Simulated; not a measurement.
**AlZn₂H₃: single points with varied inputs**

Aim: run AlZn₂H₃ under a spread of inputs, and see what each costs and gives.

Computed with an electronic-structure code, Gaussian basis. Level: the settings change from run to run.

## Step 1: The geometry

The structure was relaxed beforehand with PBE0-D4 in a triple-zeta def2 set.

SMILES `[AlH2][Zn][ZnH]`, 6 atoms, charge 0, spin multiplicity 1.

Atoms are counted from 1 here; the program's logs count them from 0.

Bond lengths: Al1–Zn2 2.551 Å, Al1–H4 1.601 Å, Al1–H5 1.601 Å, Zn2–Zn3 2.473 Å, Zn3–H6 1.581 Å. Angles: Zn2–Al1–H4 123.1°, Zn2–Al1–H5 123.0°, H4–Al1–H5 113.9°, Al1–Zn2–Zn3 179.9°, Zn2–Zn3–H6 180.0°.

## Step 2: wB97M-V/def2-mTZVPP

File in.yaml:

```yaml
crystal:
  periodic: [false, false, false]
  atoms:
    - {symbol: Al, position_ang: [-1.266557, -0.637247, -1.510999]}
    - {symbol: Zn, position_ang: [0.291651, 0.146003, 0.350555]}
    - {symbol: Zn, position_ang: [1.803910, 0.906948, 2.152664]}
    - {symbol: H, position_ang: [-2.725832, -1.235992, -1.235439]}
    - {symbol: H, position_ang: [-0.873312, -0.573136, -3.061835]}
    - {symbol: H, position_ang: [2.770130, 1.393434, 3.305063]}
basis:
  gaussian: {orbitals: def2-mTZVPP}
hamiltonian: {xc: {name: wB97M-V}}
output: {forces: true}
```

Launch:

```
dft run in.yaml --threads 2 --pin off --events-out ev --progress --plain --max-ram 4352MiB
```

What it wrote, shortened:

```text
Functional definition: wB97M-V
  name "wB97M-V"
  cite "Mardirossian & Head-Gordon, J. Chem. Phys. 144, 214110 (2016) doi:10.1063/1.4952647"
  cite "Becke, J. Chem. Phys. 107, 8554 (1997) doi:10.1063/1.475007"
  cite "Vydrov & Van Voorhis, J. Chem. Phys. 133, 244103 (2010) doi:10.1063/1.3521275"
  # Of w^i u^j: cxij and so on, Table III.
[...]
  gx(w, u) = 1 - cx + cx01*u + cx10*w
  gss(w, u) = css00 + css04*u^4 + css10*w + css20*w^2 + css43*w^4*u^3
  gos(w, u) = cos00 + cos10*w + (cos20 + cos21*u)*w^2 + (cos60 + cos61*u)*w^6
[...]
      + integral(e_c_pw_mod_opposite_spin*gos(b97_w_opposite, b97_u_opposite)) + vv10(b, c)
1067 factors; integrals over basis functions are off by at most 1.4e-3 eV
194 factors; integrals over basis functions are off by at most 1.5e-5 eV
[...]
mean field -103478.02541538 eV, -3802.7472940903 hartree, gradient 1.8e-5 eV, S^2 0.000000; 0 other end points of the search recorded, 0 dependent functions left out
[...]
reference -103478.02547848 eV, -3802.7472964094 hartree; 38, 38 occupied and 65, 65 virtual orbitals, 1067 factors
Total energy: -103478.02547848 eV, -3802.7472964094 hartree
Atom 0 at    -1.266557    -0.637247    -1.510999 Å, force     0.094521     0.048732     0.113793 eV/Å
Atom 1 at     0.291651     0.146003     0.350555 Å, force     0.014897     0.007398     0.015685 eV/Å
Atom 2 at     1.803910     0.906948     2.152664 Å, force    -0.045374    -0.022652    -0.051879 eV/Å
Atom 3 at    -2.725832    -1.235992    -1.235439 Å, force     0.117538     0.046773    -0.037405 eV/Å
Atom 4 at    -0.873312    -0.573136    -3.061835 Å, force    -0.045897    -0.011795     0.122381 eV/Å
Atom 5 at     2.770130     1.393434     3.305063 Å, force    -0.135686    -0.068456    -0.162575 eV/Å
Dipole moment:     0.123406     0.061557     0.147959 e Å
```

It took 12 s on 2 threads of Arm Neoverse V1, shared host.

Largest force 0.223 eV/Å, dipole 0.97 D.

## Step 3: HSE06/def2-SVPD

This run has D3(BJ) dispersion.

Changes to in.yaml since step 2:

```diff
@@ -10,4 +10,3 @@
 basis:
-  gaussian: {orbitals: def2-mTZVPP}
-hamiltonian: {xc: {name: wB97M-V}}
-output: {forces: true}
+  gaussian: {orbitals: def2-SVPD}
+hamiltonian: {xc: {name: HSE06}, dispersion: d3bj}
```

Same command.

What it wrote, shortened:

```text
Functional definition: HSE06
  name "HSE06"
  cite "Heyd, Scuseria & Ernzerhof, J. Chem. Phys. 118, 8207 (2003) doi:10.1063/1.1564060"
  cite "Krukau, Vydrov, Izmaylov & Scuseria, J. Chem. Phys. 125, 224106 (2006) doi:10.1063/1.2404663"
  cite "Heyd & Scuseria, J. Chem. Phys. 120, 7274 (2004) doi:10.1063/1.1668634"
  cite "Ernzerhof & Perdew, J. Chem. Phys. 109, 3313 (1998) doi:10.1063/1.476928"
  cite "Perdew, Burke & Ernzerhof, Phys. Rev. Lett. 77, 3865 (1996) doi:10.1103/PhysRevLett.77.3865"
  parent pbe
[...]
  # The whole range is PBE's own exchange, as in plane waves. The composition of these papers is wPBEh.
[...]
1081 factors; integrals over basis functions are off by at most 9.9e-4 eV
113 factors; integrals over basis functions are off by at most 6.9e-6 eV
[...]
mean field -103451.45873014 eV, -3801.7709864154 hartree, gradient 8.5e-5 eV, S^2 0.000000; 0 other end points of the search recorded, 0 dependent functions left out
reference -103451.45879524 eV, -3801.7709888078 hartree; 38, 38 occupied and 78, 78 virtual orbitals, 1081 factors
Total energy: -103451.54392445 eV, -3801.7741172484 hartree
```

Run time: 3.1 s. Hardware: 2 threads of Arm Neoverse V1, shared host.

## Step 4: revPBE/cc-pVDZ

This run has unrestricted orbitals, a point charge of 2.00 e beside it.

Changes to in.yaml since step 3:

```diff
@@ -10,3 +10,5 @@
 basis:
-  gaussian: {orbitals: def2-SVPD}
-hamiltonian: {xc: {name: HSE06}, dispersion: d3bj}
+  gaussian: {orbitals: cc-pVDZ, point_charges: [{charge: 2.00, position_ang: [7.050, 0.649, 0.579]}]}
+magnetization: {spin_polarized: true, initial_magnetization: 0}
+hamiltonian: {xc: {name: revPBE}}
+output: {forces: true}
```

Same command.

What it wrote, shortened:

```text
Functional definition: revPBE
  name "revPBE"
  cite "Zhang & Yang, Phys. Rev. Lett. 80, 890 (1998) doi:10.1103/PhysRevLett.80.890"
  cite "Perdew, Burke & Ernzerhof, Phys. Rev. Lett. 77, 3865 (1996) doi:10.1103/PhysRevLett.77.3865"
[...]
1411 factors; their error is unknown
[...]
mean field -103478.84852220 eV, -3802.7775427080 hartree, gradient 3.3e-5 eV, S^2 0.000000; 2 other end points of the search recorded, 0 dependent functions left out
[...]
reference -103478.84859136 eV, -3802.7775452495 hartree; 38, 38 occupied and 81, 81 virtual orbitals, 1411 factors
Total energy: -103478.84859136 eV, -3802.7775452495 hartree
Atom 0 at    -1.266557    -0.637247    -1.510999 Å, force    -0.182886    -0.032480    -0.027116 eV/Å
Atom 1 at     0.291651     0.146003     0.350555 Å, force    -0.172147    -0.083848    -0.187098 eV/Å
Atom 2 at     1.803910     0.906948     2.152664 Å, force    -0.108578    -0.044988    -0.091836 eV/Å
Atom 3 at    -2.725832    -1.235992    -1.235439 Å, force    -0.091878    -0.036009     0.160691 eV/Å
Atom 4 at    -0.873312    -0.573136    -3.061835 Å, force     0.220549     0.059072    -0.158042 eV/Å
Atom 5 at     2.770130     1.393434     3.305063 Å, force     0.466802     0.096220     0.179009 eV/Å
Dipole moment:    -0.697331    -0.133539    -0.225960 e Å
```

Wall time 6 s (2 threads of Arm Neoverse V1, shared host).

Largest force 0.509 eV/Å, dipole 3.58 D, ⟨S²⟩ 0.000.

## Step 5: SPW92/def2-TZVP

Options: high accuracy.

Changes to in.yaml since step 4:

```diff
@@ -10,5 +10,5 @@
 basis:
-  gaussian: {orbitals: cc-pVDZ, point_charges: [{charge: 2.00, position_ang: [7.050, 0.649, 0.579]}]}
-magnetization: {spin_polarized: true, initial_magnetization: 0}
-hamiltonian: {xc: {name: revPBE}}
+  gaussian: {orbitals: def2-TZVP}
+hamiltonian: {xc: {name: SPW92}}
+accuracy: high
 output: {forces: true}
```

Launched as before.

What it wrote, shortened:

```text
Functional definition: SPW92
  name "SPW92"
  cite "Dirac, Proc. Camb. Phil. Soc. 26, 376 (1930) doi:10.1017/S0305004100016108"
  cite "Slater, Phys. Rev. 81, 385 (1951) doi:10.1103/PhysRev.81.385"
  cite "Perdew & Wang, Phys. Rev. B 45, 13244 (1992) doi:10.1103/PhysRevB.45.13244"
[...]
2534 factors; integrals over basis functions are off by at most 2.7e-8 eV
[...]
mean field -103297.71007593 eV, -3796.1208275877 hartree, gradient 9.0e-8 eV, S^2 0.000000; 0 other end points of the search recorded, 0 dependent functions left out
[...]
reference -103297.71008004 eV, -3796.1208277386 hartree; 38, 38 occupied and 113, 113 virtual orbitals, 2534 factors
Total energy: -103297.71008004 eV, -3796.1208277386 hartree
Atom 0 at    -1.266557    -0.637247    -1.510999 Å, force     0.213428     0.108160     0.256015 eV/Å
Atom 1 at     0.291651     0.146003     0.350555 Å, force     0.073328     0.036792     0.085494 eV/Å
Atom 2 at     1.803910     0.906948     2.152664 Å, force    -0.141344    -0.070959    -0.166563 eV/Å
Atom 3 at    -2.725832    -1.235992    -1.235439 Å, force    -0.080303    -0.032359     0.029541 eV/Å
Atom 4 at    -0.873312    -0.573136    -3.061835 Å, force     0.034666     0.008712    -0.084817 eV/Å
Atom 5 at     2.770130     1.393434     3.305063 Å, force    -0.099775    -0.050347    -0.119671 eV/Å
Dipole moment:     0.006881     0.003033     0.008866 e Å
```

Wall time 8.5 s (2 threads of Arm Neoverse V1, shared host).

Largest force 0.350 eV/Å, dipole 0.06 D.

## Step 6: r2SCAN/STO-3G

Options: charge +1, multiplicity 2, a grid of angular degree 11, finite nuclei, the search for lower states set to light.

Changes to in.yaml since step 5:

```diff
@@ -10,5 +10,7 @@
 basis:
-  gaussian: {orbitals: def2-TZVP}
-hamiltonian: {xc: {name: SPW92}}
-accuracy: high
+  gaussian: {orbitals: STO-3G, final_grid: {core_spheres: 5, valence_spheres: 4, degree: 11}, nuclear_model: gaussian}
+total_charge: 1
+magnetization: {spin_polarized: true, initial_magnetization: 1}
+hamiltonian: {xc: {name: r2SCAN}}
+scf: {lower_state_search: light}
 output: {forces: true}
```

The command is unchanged.

What it wrote, shortened:

```text
Functional definition: r2SCAN
  name "r2SCAN"
  cite "Furness, Kaplan, Ning, Perdew & Sun, J. Phys. Chem. Lett. 11, 8208 (2020) doi:10.1021/acs.jpclett.0c02405"
  cite "Furness, Kaplan, Ning, Perdew & Sun, J. Phys. Chem. Lett. 11, 9248 (2020) doi:10.1021/acs.jpclett.0c03077"
  parent r2scan
[...]
442 factors; integrals over basis functions are off by at most 7.0e-4 eV
[...]
a density is far from that of the atoms, so the factors are made again for it
479 factors; integrals over basis functions are off by at most 2.1e-5 eV
[...]
mean field -102275.16897249 eV, -3758.5431351396 hartree, gradient 4.2e-6 eV, S^2 2.625487; 0 other end points of the search recorded, 0 dependent functions left out
[...]
reference -102275.16898499 eV, -3758.5431355988 hartree; 38, 37 occupied and 10, 11 virtual orbitals, 479 factors
Total energy: -102275.16898499 eV, -3758.5431355988 hartree
Atom 0 at    -1.266557    -0.637247    -1.510999 Å, force    -1.142106    -0.601871    -1.307913 eV/Å
Atom 1 at     0.291651     0.146003     0.350555 Å, force     2.351159     1.251244     2.732595 eV/Å
Atom 2 at     1.803910     0.906948     2.152664 Å, force    -1.676803    -0.902752    -1.846597 eV/Å
Atom 3 at    -2.725832    -1.235992    -1.235439 Å, force     1.813272     0.791990     0.344968 eV/Å
Atom 4 at    -0.873312    -0.573136    -3.061835 Å, force     0.171095     0.205886     1.984793 eV/Å
Atom 5 at     2.770130     1.393434     3.305063 Å, force    -1.516618    -0.744498    -1.907846 eV/Å
Dipole moment:    -0.048063    -0.019241    -0.082050 e Å
```

Run time: 63 s. Hardware: 2 threads of Arm Neoverse V1, shared host.

Largest force 3.816 eV/Å, ⟨S²⟩ 2.625. The spin excess of 1.88 shows a contaminated determinant.

## Step 7: B3LYP/cc-pVDZ

This run has a point charge of 2.00 e beside it, D3(BJ) dispersion, high accuracy, the search for lower states set to full.

File in.yaml:

```yaml
crystal:
  periodic: [false, false, false]
  atoms:
    - {symbol: Al, position_ang: [-1.266557, -0.637247, -1.510999]}
    - {symbol: Zn, position_ang: [0.291651, 0.146003, 0.350555]}
    - {symbol: Zn, position_ang: [1.803910, 0.906948, 2.152664]}
    - {symbol: H, position_ang: [-2.725832, -1.235992, -1.235439]}
    - {symbol: H, position_ang: [-0.873312, -0.573136, -3.061835]}
    - {symbol: H, position_ang: [2.770130, 1.393434, 3.305063]}
basis:
  gaussian: {orbitals: cc-pVDZ, point_charges: [{charge: 2.00, position_ang: [6.648, 0.350, -0.694]}]}
hamiltonian: {xc: {name: B3LYP}, dispersion: d3bj}
accuracy: high
scf: {lower_state_search: full}
```

Launched as before.

What it wrote, shortened:

```text
Functional definition: B3LYP
  name "B3LYP"
  cite "Stephens, Devlin, Chabalowski & Frisch, J. Phys. Chem. 98, 11623 (1994) doi:10.1021/j100096a001"
  cite "Becke, Phys. Rev. A 38, 3098 (1988) doi:10.1103/PhysRevA.38.3098"
  cite "Lee, Yang & Parr, Phys. Rev. B 37, 785 (1988) doi:10.1103/PhysRevB.37.785"
  cite "Vosko, Wilk & Nusair, Can. J. Phys. 58, 1200 (1980) doi:10.1139/p80-159"
[...]
2533 factors; integrals over basis functions are off by at most 3.8e-9 eV
[...]
mean field -103490.17298062 eV, -3803.1937088790 hartree, gradient 2.6e-8 eV, S^2 0.000000; 4 other end points of the search recorded, 0 dependent functions left out
reference -103490.17302409 eV, -3803.1937104766 hartree; 38, 38 occupied and 81, 81 virtual orbitals, 2533 factors
Total energy: -103490.36294994 eV, -3803.2006901228 hartree
```

Wall time 33 s (2 threads of Arm Neoverse V1, shared host); peak memory 0.59 GiB.

## Step 8: LC-wPBE/6-31G*

Options: unrestricted orbitals.

Changes to in.yaml since step 7:

```diff
@@ -10,5 +10,4 @@
 basis:
-  gaussian: {orbitals: cc-pVDZ, point_charges: [{charge: 2.00, position_ang: [6.648, 0.350, -0.694]}]}
-hamiltonian: {xc: {name: B3LYP}, dispersion: d3bj}
-accuracy: high
-scf: {lower_state_search: full}
+  gaussian: {orbitals: "6-31G*"}
+magnetization: {spin_polarized: true, initial_magnetization: 0}
+hamiltonian: {xc: {name: LC-wPBE}}
```

Same command.

What it wrote, shortened:

```text
Functional definition: LC-wPBE
  name "LC-wPBE"
  cite "Vydrov & Scuseria, J. Chem. Phys. 125, 234109 (2006) doi:10.1063/1.2409292"
  cite "Heyd & Scuseria, J. Chem. Phys. 120, 7274 (2004) doi:10.1063/1.1668634"
  cite "Ernzerhof & Perdew, J. Chem. Phys. 109, 3313 (1998) doi:10.1063/1.476928"
  cite "Perdew, Burke & Ernzerhof, Phys. Rev. Lett. 77, 3865 (1996) doi:10.1103/PhysRevLett.77.3865"
  parent pbe
[...]
1108 factors; their error is unknown
254 factors; integrals over basis functions are off by at most 1.2e-3 eV
[...]
mean field -103449.82700450 eV, -3801.7110216043 hartree, gradient 5.0e-5 eV, S^2 0.000000; 1 other end points of the search recorded, 0 dependent functions left out
reference -103449.82700451 eV, -3801.7110216046 hartree; 38, 38 occupied and 59, 59 virtual orbitals, 1108 factors
Total energy: -103449.82700451 eV, -3801.7110216046 hartree
```

It took 4.3 s on 2 threads of Arm Neoverse V1, shared host.

⟨S²⟩ 0.000.

## Step 9: The runs in one table

```
              level  charge  multiplicity               geometry  functions  energy (eV)   time
wB97M-V/def2-mTZVPP       0             1                relaxed        103  -103478.025   12 s
    HSE06/def2-SVPD       0             1                relaxed        116  -103451.544  3.1 s
     revPBE/cc-pVDZ       0             1  relaxed, point charge        119  -103478.849    6 s
    SPW92/def2-TZVP       0             1                relaxed        151  -103297.710  8.5 s
      r2SCAN/STO-3G       1             2                relaxed         48  -102275.169   63 s
      B3LYP/cc-pVDZ       0             1  relaxed, point charge        119  -103490.363   33 s
     LC-wPBE/6-31G*       0             1                relaxed         97  -103449.827  4.3 s
```

## Step 10: Results

| quantity | value |
| --- | --- |
| runs | 7 |
| quickest | HSE06/def2-SVPD, 3.1 s |
| slowest | r2SCAN/STO-3G, 63 s |
| spread of total energies, same state and geometry | 180.3 eV |
| dipole, same state and geometry | 0.06 to 0.97 D |

**Reading.** r2SCAN/STO-3G took 20 times as long as HSE06/def2-SVPD. The jobs differ in tasks and options as well as level. The totals spread over 180 eV; they can't be compared across methods or bases. At the PBE0-D4/def2-TZVP geometry and in the same state, runs without warnings or point charges leave forces up to 0.35 eV/Å (SPW92/def2-TZVP).
